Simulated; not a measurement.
# Li3HfC2: what a guessed cell relaxes into, part 3 of 3

Aim: relax a trial structure of Li3HfC2 and see where it ends.

DFT PBE, scalar-relativistic, plane waves, PAW. The steps go on from the part before.

## 5. Relaxation on the finer mesh

The end of the coarse run is made exact in the group found at a tolerance of 0.06 Å and reduced to its primitive cell.

File input.yaml:

```yaml
crystal:
  lattice:
    - [4.4260882786, 0.0, 0.0]
    - [-2.2130441393, 3.8331048887, 0.0]
    - [0.0, 0.0, 3.6099053408]
  atoms:
    - { symbol: Li, position: [0.5, 0.0, 0.5] }
    - { symbol: Li, position: [0.5, 0.5, 0.5] }
    - { symbol: Li, position: [0.0, 0.5, 0.5] }
    - { symbol: Hf, position: [0.0, 0.0, 0.0] }
    - { symbol: C, position: [0.6666666667, 0.3333333333, 0.0] }
    - { symbol: C, position: [0.3333333333, 0.6666666667, 0.0] }
basis:
  ecutwfc: 420
kpoints:
  mp_grid: { grid: [12, 12, 10] }
hamiltonian:
  xc: pbe
scf:
  occupations: { method: gaussian, width: 0.1 }
output:
  forces: true
  stress: true
  eigenvalues: true
  write_density: true
  write_potential: true
  elf: true
  volumetric_format: npy
relax:
  adjacent_minimum: "off"
  f_tol: 0.01
  max_steps: 80
  cell: { stress_tol: 0.05 }
```

Started as:

```bash
> dft run input.yaml --threads 1 --pin off --max-ram 2048MiB --backend cpu --events-out ev --progress --plain --runs-dir out
```

What it wrote:

```text
Warning: RAYON_NUM_THREADS=1 ignored (pool sized by the plan → 1); use --threads N
Engine: dft, aarch64-unknown-linux-gnu
Pseudopotentials: kind: paw
Pseudopotential: Li, paw, valence charge 3, recommended cutoff 420 eV (normal), Li.paw
Pseudopotential: Hf, paw, valence charge 26, recommended cutoff 420 eV (normal), Hf.paw
Pseudopotential: C, paw, valence charge 4, recommended cutoff 420 eV (normal), C.paw
Functional definition: PBE
  parameter kappa = 0.804
  parameter beta = 0.06672455060314922
  exchange = pbe_x(kappa = kappa, mu = beta*pi^2/3)
  correlation = pbe_c(beta = beta)
Crystal: 6 atoms, lattice volume = 61.244 Å³
Basis set: ecut = 420 eV, 1183 PW (Γ), exchange–correlation on 60×60×50 points (8 copies of the dense FFT grid, shifted against one another)
Bands: 28, of which v1, the nominal top of the filled ones, is band 22 counted from 1 (21 counted from 0)
Symmetry: 24 space group operations
Space group: P6/mmm (ITA 191), of the structure as read, at distance tolerance 3.9e-5 Å
k-points: 114 of 1440
Non-local potential: Li, projectors of the file, l = 0: 3, l = 1: 2, l = 2: 1
Non-local potential: Hf, projectors of the file, l = 0: 3, l = 1: 2, l = 2: 2, l = 3: 3
Non-local potential: C, projectors of the file, l = 0: 2, l = 1: 2, l = 2: 1
PAW form: soft (Blöchl's): semilocal exchange-correlation on the pseudo side does not see the compensation charge
PAW one-centre angular grid: Li, 110 points (default); XC on 64 Gauss nodes
PAW one-centre angular grid: Hf, 590 points (default); XC on 64 Gauss nodes
PAW one-centre angular grid: C, 110 points (default); XC on 64 Gauss nodes
Initial density: superposition of atomic densities (neutral atoms: chi_scale 0, normalization atom), corrected by the library's trained network
Initial wavefunctions: pseudopotential atomic-orbital guess
Functional: x = pbe(κ = 0.804, μ = 0.2195149727645171), c = pbe(β = 0.06672455060314922)
SCF iter   1: F=—  HF=-16833.250971 eV  |F-HF|=—  |Δ(HF+E_count)|=         —  Δρ=5.06e-3  dr2=1.89e-2  ethr=1.77e-3  ⟨swp⟩=5.1  Hψ=11595  notcnv=0
preconditioner: auto → Kerker (q_TF=auto, 2.572 Å⁻¹)  [metal: Δε(μ)=0.005 eV  Ē_g=11.436 eV  σ=0.100 eV  W_gap=0.03  n_scr=20 (ndim 8)  ℏωp=25.6 eV  f_vac=0.000  D(μ)=5.63/eV (n_scr^D=70)]
SCF iter   2: F=—  HF=-16833.249919 eV  |F-HF|=—  |Δ(HF+E_count)|=   1.05e-3  Δρ=2.69e-3  dr2=4.83e-3  ethr=4.39e-5  ⟨swp⟩=1.1  Hψ=4110  notcnv=0
SCF iter   3: F=—  HF=-16833.249761 eV  |F-HF|=—  |Δ(HF+E_count)|=   1.58e-4  Δρ=6.42e-4  dr2=3.15e-4  ethr=1.12e-5  ⟨swp⟩=2.0  Hψ=4590  notcnv=0  defer=1
SCF iter   4: F=—  HF=-16833.249576 eV  |F-HF|=—  |Δ(HF+E_count)|=   1.84e-4  Δρ=3.36e-4  dr2=7.27e-5  ethr=7.34e-7  ⟨swp⟩=2.0  Hψ=5476  notcnv=0  defer=1
SCF iter   5: F=—  HF=-16833.249599 eV  |F-HF|=—  |Δ(HF+E_count)|=   2.26e-5  Δρ=9.09e-5  dr2=4.60e-6  ethr=1.69e-7  ⟨swp⟩=2.0  Hψ=4705  notcnv=0  defer=1
SCF iter   6: F=—  HF=-16833.249599 eV  |F-HF|=—  |Δ(HF+E_count)|=   3.04e-7  Δρ=1.70e-5  dr2=2.25e-7  ethr=1.07e-8  ⟨swp⟩=2.0  Hψ=4985  notcnv=0  defer=1
SCF iter   7: F=-16833.249599 eV  HF=-16833.249599 eV  |F-HF|=2.07e-8  |Δ(HF+E_count)|=   6.34e-9  Δρ=4.00e-6  dr2=1.16e-8  ethr=2.33e-10  ⟨swp⟩=11.2  Hψ=20922  notcnv=0
SCF 1 converged in 7 iterations: F = -16833.249599 eV  dr2 = 1.16e-8
relax step   1: F+E_penalty+E_count = -16833.24959857 eV  Δ(F+E_penalty+E_count) = +0.000e0 eV  max|allowed force component| = 8.882e-16 eV/Å  Δτ_max = 0.0000 Å  P = +0.018 GPa  Ω = 61.244 Å³  (7 SCF iters, dr2 threshold 1.00e-7 eV, accepted)
Crystal: 6 atoms, lattice volume = 61.233 Å³
Initial density: handed on by an earlier stage of this run
Initial wavefunctions: those handed on with the density
iter 1 solved again at ethr=2.60e-7 eV; its pass at ethr=3.10e-3 eV (dr2=1.12e-4 eV) is discarded
SCF iter   1: F=—  HF=-16833.250763 eV  |F-HF|=—  |Δ(HF+E_count)|=         —  Δρ=3.17e-4  dr2=1.03e-4  ethr=2.60e-7  ⟨swp⟩=2.0  Hψ=14801  notcnv=0
preconditioner: auto → Kerker (q_TF=auto, 2.572 Å⁻¹)  [metal: Δε(μ)=0.003 eV  Ē_g=11.417 eV  σ=0.100 eV  W_gap=0.02  n_scr=20 (ndim 8)  ℏωp=25.6 eV  f_vac=0.000  D(μ)=5.60/eV (n_scr^D=70)]
SCF iter   2: F=—  HF=-16833.250790 eV  |F-HF|=—  |Δ(HF+E_count)|=   2.66e-5  Δρ=1.98e-4  dr2=3.42e-5  ethr=2.39e-7  ⟨swp⟩=1.0  Hψ=3192  notcnv=0
SCF iter   3: F=—  HF=-16833.250784 eV  |F-HF|=—  |Δ(HF+E_count)|=   5.71e-6  Δρ=4.22e-5  dr2=1.42e-6  ethr=7.95e-8  ⟨swp⟩=1.6  Hψ=3275  notcnv=0
SCF iter   4: F=—  HF=-16833.250784 eV  |F-HF|=—  |Δ(HF+E_count)|=   1.40e-7  Δρ=2.73e-5  dr2=4.02e-7  ethr=3.29e-9  ⟨swp⟩=2.0  Hψ=5658  notcnv=0
iter 5 did not close the SCF: its close was put off for the readings that it lacked (scf_convergence_deferred on its scf_iter line)
SCF iter   5: F=-16833.250784 eV  HF=-16833.250784 eV  |F-HF|=1.81e-8  |Δ(HF+E_count)|=   6.87e-7  Δρ=7.08e-6  dr2=3.44e-8  ethr=9.35e-10  ⟨swp⟩=2.2  Hψ=5692  notcnv=0
SCF iter   6: F=-16833.250784 eV  HF=-16833.250784 eV  |F-HF|=1.95e-9  |Δ(HF+E_count)|=   5.92e-9  Δρ=2.02e-6  dr2=2.25e-9  ethr=8.00e-11  ⟨swp⟩=5.0  Hψ=18014  notcnv=0
SCF 2 converged in 6 iterations: F = -16833.250784 eV  dr2 = 2.25e-9
relax step   2: F+E_penalty+E_count = -16833.25078361 eV  Δ(F+E_penalty+E_count) = -1.185e-3 eV  max|allowed force component| = 7.401e-16 eV/Å  Δτ_max = 0.0000 Å  P = +0.092 GPa  Ω = 61.233 Å³  energy of the carried Pulay correction = -1.366e-5 eV  (6 SCF iters, dr2 threshold 6.00e-7 eV, accepted)
Crystal: 6 atoms, lattice volume = 61.484 Å³
Basis set: ecut = 420 eV, 1219 PW (Γ), exchange–correlation on 60×60×50 points (8 copies of the dense FFT grid, shifted against one another)
iter 1 solved again at ethr=1.15e-6 eV; its pass at ethr=3.10e-3 eV (dr2=4.93e-4 eV) is discarded
SCF iter   1: F=—  HF=-16833.251069 eV  |F-HF|=—  |Δ(HF+E_count)|=         —  Δρ=6.59e-4  dr2=4.80e-4  ethr=1.15e-6  ⟨swp⟩=2.1  Hψ=15159  notcnv=0
preconditioner: auto → Kerker (q_TF=auto, 2.570 Å⁻¹)  [metal: Δε(μ)=0.017 eV  Ē_g=11.416 eV  σ=0.100 eV  W_gap=0.10  n_scr=20 (ndim 8)  ℏωp=25.5 eV  f_vac=0.000  D(μ)=5.38/eV (n_scr^D=70)]
SCF iter   2: F=—  HF=-16833.251055 eV  |F-HF|=—  |Δ(HF+E_count)|=   1.44e-5  Δρ=3.66e-4  dr2=1.30e-4  ethr=1.12e-6  ⟨swp⟩=1.0  Hψ=3192  notcnv=0
SCF iter   3: F=—  HF=-16833.251032 eV  |F-HF|=—  |Δ(HF+E_count)|=   2.28e-5  Δρ=9.42e-5  dr2=6.78e-6  ethr=3.02e-7  ⟨swp⟩=1.6  Hψ=3601  notcnv=0
SCF iter   4: F=—  HF=-16833.251032 eV  |F-HF|=—  |Δ(HF+E_count)|=   1.01e-7  Δρ=5.84e-5  dr2=2.11e-6  ethr=1.58e-8  ⟨swp⟩=2.0  Hψ=5640  notcnv=0
iter 5 did not close the SCF: its close was put off for the readings that it lacked (scf_convergence_deferred on its scf_iter line)
SCF iter   5: F=-16833.251029 eV  HF=-16833.251029 eV  |F-HF|=1.74e-7  |Δ(HF+E_count)|=   3.04e-6  Δρ=1.92e-5  dr2=1.72e-7  ethr=4.92e-9  ⟨swp⟩=2.0  Hψ=5644  notcnv=0
SCF iter   6: F=-16833.251029 eV  HF=-16833.251029 eV  |F-HF|=6.77e-8  |Δ(HF+E_count)|=   3.88e-8  Δρ=6.84e-6  dr2=2.94e-8  ethr=3.99e-10  ⟨swp⟩=5.8  Hψ=20004  notcnv=0
SCF 3 converged in 6 iterations: F = -16833.251029 eV  dr2 = 2.94e-8
relax step   3: F+E_penalty+E_count = -16833.25102909 eV  Δ(F+E_penalty+E_count) = -2.455e-4 eV  max|allowed force component| = 4.441e-16 eV/Å  Δτ_max = 0.0000 Å  P = -0.229 GPa  Ω = 61.484 Å³  energy of the carried Pulay correction = -3.089e-4 eV  (6 SCF iters, dr2 threshold 6.00e-7 eV, accepted)
[... 12 lines left out ...]
relax step   4: F+E_penalty+E_count = -16833.25133183 eV  Δ(F+E_penalty+E_count) = -3.027e-4 eV  max|allowed force component| = 5.921e-16 eV/Å  Δτ_max = 0.0000 Å  P = +0.091 GPa  Ω = 61.288 Å³  energy of the carried Pulay correction = -1.067e-4 eV  (6 SCF iters, dr2 threshold 2.07e-7 eV, accepted)
[... 11 lines left out ...]
relax step   5: F+E_penalty+E_count = -16833.25130077 eV  Δ(F+E_penalty+E_count) = +3.106e-5 eV  max|allowed force component| = 7.401e-16 eV/Å  Δτ_max = 0.0000 Å  P = -0.003 GPa  Ω = 61.339 Å³  energy of the carried Pulay correction = -1.561e-4 eV  (6 SCF iters, dr2 threshold 3.20e-8 eV, accepted)
Initial wavefunctions: pseudopotential atomic-orbital guess (no wavefunctions were taken with the density)
iter 1 solved again at ethr=1.33e-8 eV; its pass at ethr=3.10e-3 eV (dr2=5.73e-6 eV) is discarded
SCF iter   1: F=—  HF=-16833.251452 eV  |F-HF|=—  |Δ(HF+E_count)|=         —  Δρ=6.60e-5  dr2=8.69e-8  ethr=1.33e-8  ⟨swp⟩=3.4  Hψ=20568  notcnv=0
preconditioner: auto → Kerker (q_TF=auto, 2.571 Å⁻¹)  [metal: Δε(μ)=0.006 eV  Ē_g=11.421 eV  σ=0.100 eV  W_gap=0.03  n_scr=20 (ndim 8)  ℏωp=25.5 eV  f_vac=0.000  D(μ)=5.41/eV (n_scr^D=70)]
SCF iter   2: F=—  HF=-16833.251504 eV  |F-HF|=—  |Δ(HF+E_count)|=   5.23e-5  Δρ=3.38e-5  dr2=2.43e-8  ethr=2.02e-10  ⟨swp⟩=2.0  Hψ=5584  notcnv=0
SCF iter   3: F=—  HF=-16833.251507 eV  |F-HF|=—  |Δ(HF+E_count)|=   2.78e-6  Δρ=1.58e-6  dr2=1.26e-9  ethr=5.65e-11  ⟨swp⟩=2.3  Hψ=4872  notcnv=0
SCF iter   4: F=—  HF=-16833.251507 eV  |F-HF|=—  |Δ(HF+E_count)|=  1.93e-10  Δρ=8.62e-7  dr2=4.05e-10  ethr=2.94e-12  ⟨swp⟩=2.2  Hψ=5552  notcnv=0
SCF iter   5: F=—  HF=-16833.251507 eV  |F-HF|=—  |Δ(HF+E_count)|=  3.60e-10  Δρ=5.30e-7  dr2=1.55e-10  ethr=1.00e-12  ⟨swp⟩=1.0  Hψ=3192  notcnv=0
SCF iter   6: F=-16833.251507 eV  HF=-16833.251507 eV  |F-HF|=0.00e0  |Δ(HF+E_count)|=  1.53e-10  Δρ=8.89e-8  dr2=5.46e-12  ethr=1.00e-12  ⟨swp⟩=5.0  Hψ=13237  notcnv=0
SCF 6 converged in 6 iterations: F = -16833.251507 eV  dr2 = 5.46e-12
relax step   6: F+E_penalty+E_count = -16833.25150716 eV  Δ(F+E_penalty+E_count) = -2.064e-4 eV  max|allowed force component| = 7.401e-16 eV/Å  Δτ_max = 0.0000 Å  P = +0.002 GPa  Ω = 61.339 Å³  stress off target by 2.11e-2 GPa  SCF on the basis re-selected at this cell (its energy is not comparable with the rows above)  (6 SCF iters)
basis re-selected at this cell: Δ(F+E_penalty+E_count) = -2.064e-4 eV, ΔP = +0.004 GPa vs the last step (what re-selecting the basis moved, of the pressure what is left beyond the Pulay correction that the steps carried, after the strain that the cell walked since its last selection, with what the two solves' SCF thresholds leave and, on support functions, any second-order correction that the steps lacked; it is no measure of the basis error at this ecutwfc). This SCF's stress stands 2.11e-2 GPa from its target on what of the cell is left free (relax.cell.stress_tol is 5.00e-2 GPa) and its largest allowed force component is 7.40e-16 eV/Å (relax.f_tol is 1.00e-2 eV/Å): within both
SCF converged after 6 iterations
Free energy (F): -16833.251507 eV
Harris-Foulkes:  -16833.251507 eV  (|F-HF|=0.00e0)
Internal energy: -16833.224434 eV  (E = F + TS)
E sigma→0 (E₀):  -16833.237970 eV
Entropy (-TS):   -0.027074 eV (-4.512 meV/atom)
Fermi energy:    11.035477 eV
--- Per-component energies (eV) ---
  E_band       = -322.690439
  E_kinetic    = 658.320323
  E_local      = -6737.622383  (includes V_loc(G=0)·N_el)
  E_nonlocal   = -1288.970910
  E_hartree    = 3047.514191
  E_xc         = -427.173255
  E_vxc        = -425.322529  (∫ρ·V_xc dr)
  E_paw        = -7186.359996  (= ΣΔE_a)
  E_vpaw       = 1375.876608  (= ΣTr[D̂ρ^β])
  E_aug_tail   = 0.000030  (compensation charges beyond the density's cutoff)
  E_ewald      = -4898.932433
  E_smearing   = -0.027074  (= −TS)
  E_closure    = -0.000000  (closes the sum)
  Σ components = -16833.251507   (vs F -16833.251507, Δ=0.00e0)
--- Forces (eV/Å), atoms counted from 1 ---
  atom   1  Li     0.00000000    -0.00000000     0.00000000
  atom   2  Li    -0.00000000    -0.00000000     0.00000000
  atom   3  Li    -0.00000000     0.00000000     0.00000000
  atom   4  Hf     0.00000000    -0.00000000     0.00000000
  atom   5  C      0.00000000    -0.00000000     0.00000000
  atom   6  C     -0.00000000     0.00000000     0.00000000
  max |Σ_I F_I| component: 1.48e-16 eV/Å
--- Stress (GPa, compression-positive) ---
       -0.008067      -0.000000       0.000000
       -0.000000      -0.008067       0.000000
        0.000000       0.000000       0.021145
  P = ⅓ Tr σ = 0.0017 GPa (0.017 kbar)
--- Band table (eV; the first three rows and the last of 114) ---
  k-point 0: bands = ["-50.6621", "-33.8994", "-33.6562", "-33.6562", "-19.3114", "-19.2927", "-19.2927", "-0.6545", "-0.6545", "-0.6455", "-0.6455", "-0.6408", "-0.6330", "-0.5948", "-0.3712", "3.8538", "7.3337", "7.3337", "8.7336", "9.2964", "11.2332", "11.2332", "12.3076", "13.8645", "13.8645", "17.1502", "17.3206", "17.3206"]
  k-point 1: bands = ["-50.6618", "-33.8993", "-33.6560", "-33.6560", "-19.3211", "-19.2917", "-19.2917", "-0.6536", "-0.6536", "-0.6457", "-0.6457", "-0.6423", "-0.6326", "-0.5948", "-0.3669", "3.9071", "7.3217", "7.3217", "8.4048", "9.8012", "11.2153", "11.2153", "11.9047", "13.6041", "13.6041", "17.6788", "17.7556", "17.7683"]
  k-point 2: bands = ["-50.6610", "-33.8990", "-33.6558", "-33.6558", "-19.3466", "-19.2890", "-19.2890", "-0.6513", "-0.6513", "-0.6461", "-0.6461", "-0.6458", "-0.6315", "-0.5947", "-0.3566", "4.0562", "7.2905", "7.2905", "8.0126", "10.7348", "11.0577", "11.1526", "11.1526", "13.1231", "13.1231", "17.7617", "18.4185", "18.4185"]
  k-point 113: bands = ["-50.6588", "-33.7768", "-33.7768", "-33.6559", "-19.4141", "-19.3034", "-19.3034", "-0.6550", "-0.6550", "-0.6504", "-0.6482", "-0.6482", "-0.6061", "-0.6020", "1.7492", "1.7492", "6.5521", "7.9587", "7.9587", "10.6583", "10.6583", "11.0378", "12.9573", "12.9573", "14.2916", "15.7112", "15.9900", "15.9900"]
--- Relaxed structure (5 steps of the walk, 5 accepted, 1 SCFs on fresh bases) ---
  F+E_penalty+E_count = -16833.25150716 eV   max|allowed force component| = 7.401e-16 eV/Å   (the final SCF, on the basis selected at the relaxed cell)
  cell:  # Å, volume = 61.3390 Å³
    - [4.4102643266318085, 0.0, 0.0]
    - [-2.2051321633159042, 3.8194009442674175, 0.0]
    - [0.0, 0.0, 3.641472170161694]
  atoms:
    - { symbol: Li, position: [0.5, -6.38961848503792e-35, 0.5] }
    - { symbol: Li, position: [0.5, 0.5, 0.5] }
    - { symbol: Li, position: [0.0, 0.5, 0.5] }
    - { symbol: Hf, position: [3.449524152838067e-34, -5.552207734780387e-35, 0.0] }
    - { symbol: C, position: [0.6666666666666667, 0.3333333333333333, 0.0] }
    - { symbol: C, position: [0.3333333333333333, 0.6666666666666667, 0.0] }
```

It took 62 s on 1 thread of Arm Neoverse V2, shared host; peak memory 0.46 GiB.

Step by step:

| step | E - E(step 1) (eV/cell) | largest force component (eV/Å) | pressure (GPa) | volume (Å³) |
| --- | --- | --- | --- | --- |
| 1 | 0.0000 | 0.0000 | 0.02 | 61.24 |
| 2 | -0.0012 | 0.0000 | 0.09 | 61.23 |
| 3 | -0.0014 | 0.0000 | -0.23 | 61.48 |
| 4 | -0.0017 | 0.0000 | 0.09 | 61.29 |
| 5 | -0.0017 | 0.0000 | 0.00 | 61.34 |
| 6 | -0.0019 | 0.0000 | 0.00 | 61.34 |

Step 1 is the start. Step 6 repeats the geometry before it on a plane-wave basis chosen anew for that cell, so its energy need not be comparable with the rows above.

|  | before | after | change |
| --- | --- | --- | --- |
| a (Å) | 4.426 | 4.410 | -0.4 % |
| b (Å) | 4.426 | 4.410 | -0.4 % |
| c (Å) | 3.610 | 3.641 | +0.9 % |
| volume (Å³/atom) | 10.21 | 10.22 | +0.2 % |
| shortest distance (Å) | 2.211 | 2.205 | -0.3 % |
| space group (0.01 Å) | P6/mmm | P6/mmm | same |

Forces and stress were held to the start's 24 operations: a distortion of lower symmetry was not tested.

Density in a lattice plane of the grid's cell (edges 4.41 and 4.41 Å, at 0.000 of the third edge), which holds Hf and C.

Ten even steps from '0' (0.21 e/Å³) to '9' (35.50 e/Å³):
```
853100000000000000001368
421000000000000000001345
100000000000000000001122
000000000000000000000000
000000000000000000000000
000000000000000000000000
000000000000000000000000
000000000000000000000000
000000000000000000000000
000000000000000000000000
000000000000000000000000
000000000000000000000000
000000000000000000000000
000000000000000000000000
000000000000000000000000
000000000000000000000000
122110000000000000000000
454310000000000000000012
886310000000000000000135
985210000000000000001258
```
Columns run along the first of these edges and rows up along the second, over one cell in 24 and 20 even steps from the bottom left corner. Atoms in the plane (fractional): Hf at (0.00, 1.00), C at (0.67, 0.33), C at (0.33, 0.67).

ELF in the same plane.

Ten even steps from ' ' (0.06) to '@' (0.85):
```
@@@@@@%%++::....::------------::....::++%%@@@@@@
@@@@%%++::..::==++**********++--....--**@@@@@@@@
%%##==::..--**##%%%%%%%%%%%%##==::..--**%%@@@@@@
==::..::==##%%%%%%####%%%%@@##++::..::==**####**
......==##%%%%##==--++##%%@@##==..  ..::::----::
  ..--**%%%%**--    ==##%%%%**--..    ........  
..::++##%%##--    ..++%%%%**==::..::::::::::::..
::--++##%%**==::--++####**==::::--++******++==--
::--++##%%####**##%%##**==::--++**%%%%%%%%##++--
::--++##%%%%%%%%%%##++--::--++##%%%%%%%%%%##++--
::--++##%%%%%%%%**++--::==**##%%##**####%%##++--
::--==++******++--::::==**####++--::==**%%##++--
....::::::::::::..::==**%%%%++..    --##%%##++::
    ........    ..--**%%%%##==    --**%%%%**--..
..::----::::..  ..==##@@%%##++--==##%%%%##==....
==**####**==::..::++##@@%%%%####%%%%%%##==::..::
%%@@@@@@%%**--..::==##%%%%%%%%%%%%##**--..::==##
@@@@@@@@@@**--....--++**********++==::..::++%%@@
@@@@@@@@%%++::....::------------::....::++%%@@@@
%%@@@@@@##==..  ..::::::::::::::..  ..==##@@@@@@
```
Columns run along the first of these edges and rows up along the second, over one cell in 24 and 20 even steps from the bottom left corner. Atoms in the plane (fractional): Hf at (0.00, 1.00), C at (0.67, 0.33), C at (0.33, 0.67).

Both are smooth fields of the valence electrons: close to the nuclei they are not physical.

Outside the cores ELF peaks at 0.88 on the C–Li line, 0.8 Å from C; 0.73 between the atoms, 1.7 Å from Hf.

## 6. What came out

The summary covers parts 1 to 3. Changes of volume or cell count from the first structure of part 1.

```
                              quantity                                                                       value
symmetry at the end (tolerance 0.05 Å)                                                space group P6/mmm (No. 191)
                     conventional cell  a = 4.410 Å, b = 4.410 Å, c = 3.641 Å, α = 90.00°, β = 90.00°, γ = 120.00°
                                volume                                                               10.22 Å³/atom
              energy over the elements                                                               +0.68 eV/atom
                       gap on the mesh                                                                none (metal)
```

**Reading.** The space group P6/mmm (No. 191) is kept, and the volume per atom shrinks by 24.2 % from the first guess. With a positive formation energy it can't be a ground state. No finished test with a distortion of lower symmetry is shown, so the end may be a saddle point. The runs treat Hf without spin-orbit coupling.
